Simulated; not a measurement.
**AgCl: response to strain**

Aim: deform AgCl (equal xx and yy strain of +2 %) and compute stress, forces and field gradients with LAPW, PAW and all-electron datasets made for the crystal.

Program: an electronic-structure code. Level of theory: DFT PBEsol, scalar-relativistic. These are calculated values, not measurements.

## (1) The starting structure

The structure is cubic, space group Pm-3m (No. 221). The conventional cell has a = 3.434 Å, b = 3.434 Å, c = 3.434 Å, α = 90.00°, β = 90.00°, γ = 90.00°. Ag (site symmetry m-3m) has 8 Cl at 2.97 Å as nearest neighbours. Cl (site symmetry m-3m) has 8 Ag at 2.97 Å as nearest neighbours.

Structure file:

```cif
data_structure
_symmetry_space_group_name_H-M 'Pm-3m'
_symmetry_Int_Tables_number 221
_cell_length_a 3.4340
_cell_length_b 3.4340
_cell_length_c 3.4340
_cell_angle_alpha 90.000
_cell_angle_beta 90.000
_cell_angle_gamma 90.000
_cell_volume 40.49
loop_
_atom_site_label
_atom_site_type_symbol
_atom_site_symmetry_multiplicity
_atom_site_Wyckoff_symbol
_atom_site_fract_x
_atom_site_fract_y
_atom_site_fract_z
_atom_site_occupancy
Ag1 Ag 1 a 0.00000 0.00000 0.00000 1
Cl1 Cl 1 b 0.50000 0.50000 0.50000 1
```

The file gives the conventional cell by its symmetry; the runs use the cell typed in the input.

Atoms are numbered in the order of the input: Ag1, Cl2.

## (2) The deformed structure

Space group Pm-3m before, P4/mmm after.

## (3) All-electron LAPW

Contents of input.yaml:

```yaml
crystal:
  lattice:
    - [3.50265246, 0.0, 0.0]
    - [0.0, 3.50265246, 0.0]
    - [0.0, 0.0, 3.433973]
  atoms:
    - { symbol: Ag, position: [0.0, 0.0, 0.0] }
    - { symbol: Cl, position: [0.5, 0.5, 0.5] }
kpoints:
  mp_grid: { grid: [9, 9, 9] }
  band_path:
    path:
      - [0.0, 0.0, 0.0]
      - [0.0, 0.5, 0.0]
      - [0.5, 0.5, 0.0]
      - [0.0, 0.0, 0.0]
      - [0.0, 0.0, 0.5]
      - [0.0, 0.5, 0.5]
      - [0.5, 0.5, 0.5]
      - [0.0, 0.0, 0.5]
      - [0.0, 0.5, 0.0]
    npoints: 5
scf:
  occupations: { method: fermi_dirac, width: 0.01 }
hamiltonian:
  xc: pbesol
  pseudopotentials: { kind: all_electron, lapw: { basis_error: 0.001 } }
output:
  forces: true
  stress: true
  eigenvalues: true
```

Command:

```bash
$ dft run input.yaml --threads 1 --pin off --max-ram 3072MiB --backend cpu --events-out ev --progress --plain --runs-dir out
```

Log, cut to the lines that bear on the results:

```text
LAPW: plane waves up to 6.820 Å⁻¹, error target 1.0e-3 eV per atom; small_component_spin mean_spin; Cl in spheres of 1.369 Å, 15 of its electrons in bands, Dirac shells []; Ag in spheres of 1.645 Å, 19 of its electrons in bands, Dirac shells []
[...]
Pseudopotentials: kind: all_electron
Pseudopotential: Ag, LAPW, valence charge 19, Koelling and Harmon's equation, gaussian nucleus
Pseudopotential: Cl, LAPW, valence charge 15, Koelling and Harmon's equation, gaussian nucleus
Functional definition: PBEsol
[...]
Crystal: 2 atoms, lattice volume = 42.130 Å³
Basis set: ecut = 177.21714092918765 eV, 251 PW (Γ), exchange–correlation at level 2
Bands: 21, of which v1, the nominal top of the filled ones, is band 17 counted from 1 (16 counted from 0)
Symmetry: 16 space group operations
Space group: P4/mmm (ITA 123), of the structure as read, at distance tolerance 3.5e-5 Å
k-points: 75 of 729
[...]
SCF iter   1: F=—  HF=-157128.056511 eV  |F-HF|=—  |Δ(HF+E_count)|=         —  Δρ=2.20e-2  dr2=4.69e-1  ethr=1.38e-3  ⟨swp⟩=2.1  Hψ=10178  notcnv=0
[...]
the basis was enlarged: its passes take 315.3 KiB over the memory plan, 1 of 1 planned eigensolver slots
[...]
SCF iter   9: F=-157127.764989 eV  HF=-157127.764989 eV  |F-HF|=3.12e-8  |Δ(HF+E_count)|=   1.85e-8  Δρ=4.58e-6  dr2=1.40e-8  ethr=3.72e-10  ⟨swp⟩=2.0  Hψ=4575  notcnv=0
[...]
NSCF: frozen V_eff on 41 k-points
SCF converged after 9 iterations
Free energy (F): -157127.764989 eV
[...]
E sigma→0 (E₀):  -157127.764989 eV
Fermi energy:    8.783638 eV
[...]
--- Forces (eV/Å), atoms counted from 1 ---
  atom   1  Ag    -0.00000000     0.00000000     0.00000000
  atom   2  Cl     0.00000000     0.00000000     0.00000000
[...]
--- Stress (GPa, compression-positive) ---
       -6.209802       0.000000       0.000000
        0.000000      -6.209802       0.000000
        0.000000       0.000000      -5.330862
  P = ⅓ Tr σ = -5.9168 GPa (-59.168 kbar)
--- Band table (eV; the first three rows and the last of 75) ---
  k-point 0: bands = ["-236.0881", "-175.3070", "-175.3070", "-175.3001", "-80.8579", "-44.4102", "-44.4042", "-44.4042", "-5.7601", "5.9547", "5.9895", "6.8386", "6.8599", "6.8599", "7.1163", "7.1163", "7.2963", "8.9796", "17.7349", "17.8653", "21.6741"]
[...]
```

Run time: 6.9 s. Hardware: 1 thread of Intel Xeon 6975P-C (Granite Rapids), shared host; peak memory 0.35 GiB.

In short: pressure -5.92 GPa; gap 0.38 eV, indirect from X to Γ.

## (4) PAW on the default files

Contents of input.yaml:

```yaml
crystal:
  lattice:
    - [3.50265246, 0.0, 0.0]
    - [0.0, 3.50265246, 0.0]
    - [0.0, 0.0, 3.433973]
  atoms:
    - { symbol: Ag, position: [0.0, 0.0, 0.0] }
    - { symbol: Cl, position: [0.5, 0.5, 0.5] }
kpoints:
  mp_grid: { grid: [9, 9, 9] }
scf:
  occupations: { method: fermi_dirac, width: 0.01 }
hamiltonian:
  xc: pbesol
  pseudopotentials: { kind: paw }
output:
  forces: true
  stress: true
  eigenvalues: true
  efg: { contact_densities: true }
```

Command:

```bash
$ dft run input.yaml --threads 1 --pin off --max-ram 3072MiB --backend cpu --events-out ev --progress --plain --runs-dir out
```

Log, cut to the lines that bear on the results:

```text
Ag: output.efg is read without spin–orbit coupling, which moves field gradients at and beside such atoms by some per cent and up to a factor of two; PAW files take it under magnetization.noncollinear and magnetization.spin_orbit
[...]
Pseudopotentials: kind: paw
Pseudopotential: Ag, paw, valence charge 19, recommended cutoff 420 eV (normal)
Pseudopotential: Cl, paw, valence charge 7, recommended cutoff 420 eV (normal)
[... 1 set-up line as earlier in the session ...]
[...]
Crystal: 2 atoms, lattice volume = 42.130 Å³
Basis set: ecut = 420 eV, 807 PW (Γ), exchange–correlation on 48×48×48 points (8 copies of the dense FFT grid, shifted against one another)
Bands: 17, of which v1, the nominal top of the filled ones, is band 13 counted from 1 (12 counted from 0)
[... 2 set-up lines as earlier in the session ...]
k-points: 75 of 729
[...]
  atom   1  Ag     0.00000000    -0.00000000     0.00000000
  atom   2  Cl     0.00000000    -0.00000000     0.00000000
[...]
--- Stress (GPa, compression-positive) ---
       -6.210839       0.000000       0.000000
        0.000000      -6.210839       0.000000
        0.000000       0.000000      -5.332534
  P = ⅓ Tr σ = -5.9181 GPa (-59.181 kbar)
--- PAW observables at the nuclei: V_zz in 10²¹ V/m², potentials from the cell's mean, atoms counted from 1 ---
  atom   1  Ag V_zz =    +0.243999   η = 0.0000   by run symmetry: allowed
            electrostatic potential = -7475.197702 V   contact ρ = 946920.320136 e/Å³
  atom   2  Cl V_zz =    -0.914106   η = 0.0000   by run symmetry: allowed
            electrostatic potential = -1777.960130 V   contact ρ = 24021.488795 e/Å³
--- Band table (eV; the first three rows and the last of 75) ---
  k-point 0: bands = ["-81.7803", "-45.3331", "-45.3268", "-45.3268", "-6.6847", "5.0340", "5.0691", "5.9184", "5.9396", "5.9396", "6.1938", "6.1938", "6.3739", "8.0559", "16.8121", "16.9425", "20.7526"]
[...]
```

Wall time 2.1 s (1 thread of Intel Xeon 6975P-C (Granite Rapids), shared host); peak memory 0.41 GiB.

In short: pressure -5.92 GPa; gap on the k mesh 0.40 eV (an odd mesh misses the zone boundary); Vzz Ag1 0.24 (η = 0.00), Cl2 -0.91 (η = 0.00) (10²¹ V/m²).

## (5) Datasets made for this crystal

input.yaml: that of step 4 with these lines changed.

```diff
@@ -14,3 +14,3 @@
   xc: pbesol
-  pseudopotentials: { kind: paw }
+  pseudopotentials: { kind: all_electron, datasets: crystal }
 output:
```

Command:

```bash
$ dft run input.yaml --threads 1 --pin off --max-ram 3072MiB --backend cpu --events-out ev --progress --plain --runs-dir out
```

Log, cut to the lines that bear on the results:

```text
[...]
Ag: output.efg is read without spin–orbit coupling, which moves field gradients at and beside such atoms by some per cent and up to a factor of two; PAW files take it under magnetization.noncollinear and magnetization.spin_orbit
[...]
[... 1 set-up line as earlier in the session ...]
Pseudopotential: Ag, paw, valence charge 19, recommended cutoff 260 eV (normal), Koelling and Harmon's equation, gaussian nucleus
Pseudopotential: Cl, paw, valence charge 7, recommended cutoff 260 eV (normal), Koelling and Harmon's equation, gaussian nucleus
[... 1 set-up line as earlier in the session ...]
[...]
Crystal: 2 atoms, lattice volume = 42.130 Å³
Basis set: ecut = 260 eV, 421 PW (Γ), exchange–correlation on 40×40×40 points (8 copies of the dense FFT grid, shifted against one another)
Bands: 13, of which v1, the nominal top of the filled ones, is band 9 counted from 1 (8 counted from 0)
[... 1 set-up line as earlier in the session ...]
[...]
  atom   1  Ag    -0.00000000    -0.00000000     0.00000000
  atom   2  Cl     0.00000000    -0.00000000     0.00000000
[...]
--- Stress (GPa, compression-positive) ---
       -6.209960       0.000000       0.000000
        0.000000      -6.209960       0.000000
        0.000000       0.000000      -5.331237
  P = ⅓ Tr σ = -5.9171 GPa (-59.171 kbar)
  It holds what live shells' own plane waves past their cutoff add
--- PAW observables at the nuclei: V_zz in 10²¹ V/m², potentials from the cell's mean, atoms counted from 1 ---
  atom   1  Ag V_zz =    +0.241504   η = 0.0000   by run symmetry: allowed
            electrostatic potential = -7473.238137 V   contact ρ = 946914.050554 e/Å³
  atom   2  Cl V_zz =    -0.909963   η = 0.0000   by run symmetry: allowed
            electrostatic potential = -1776.572599 V   contact ρ = 24046.124337 e/Å³
--- Band table (eV; the first three rows and the last of 75) ---
  k-point 0: bands = ["-5.7603", "5.9551", "5.9897", "6.8385", "6.8600", "6.8600", "7.1161", "7.1161", "7.2961", "8.9795", "17.7348"]
[...]
```

Run time: 4.6 s. Hardware: 1 thread of Intel Xeon 6975P-C (Granite Rapids), shared host; peak memory 0.5 GiB.

This run gives: pressure -5.92 GPa; gap on the k mesh 0.41 eV (an odd mesh misses the zone boundary); Vzz Ag1 0.24 (η = 0.00), Cl2 -0.91 (η = 0.00) (10²¹ V/m²).

## (6) Stress and forces compared

Stress (GPa, compression positive):

| method | xx | yy | zz | yz | xz | xy |
| --- | --- | --- | --- | --- | --- | --- |
| LAPW | -6.21 | -6.21 | -5.33 | 0.00 | 0.00 | 0.00 |
| PAW | -6.21 | -6.21 | -5.33 | 0.00 | 0.00 | 0.00 |
| crystal datasets | -6.21 | -6.21 | -5.33 | 0.00 | 0.00 | 0.00 |

```
          method  pressure (GPa)  gap on the k mesh (eV)  Vzz Ag1 (10²¹ V/m²)  Vzz Cl2 (10²¹ V/m²)  SCF cycles, all passes
            LAPW           -5.92                    0.41                    –                    –                       9
             PAW           -5.92                    0.40                 0.24                -0.91                       6
crystal datasets           -5.92                    0.41                 0.24                -0.91                       8
```

## (7) Results

| quantity | value |
| --- | --- |
| pressure | LAPW -5.92, PAW -5.92, crystal datasets -5.92 GPa |
| largest shear or deviatoric stress (LAPW) | 0.59 GPa |

In words: The largest part of the stress beyond the pressure is 0.59 GPa in size, in the zz component; the atoms are carried along and not relaxed. No run of the undeformed cell stands beside it, so the pressure holds what the given cell had before the change. PAW: stress within 0.01 GPa of LAPW. Crystal datasets: stress within 0.01 GPa of LAPW.
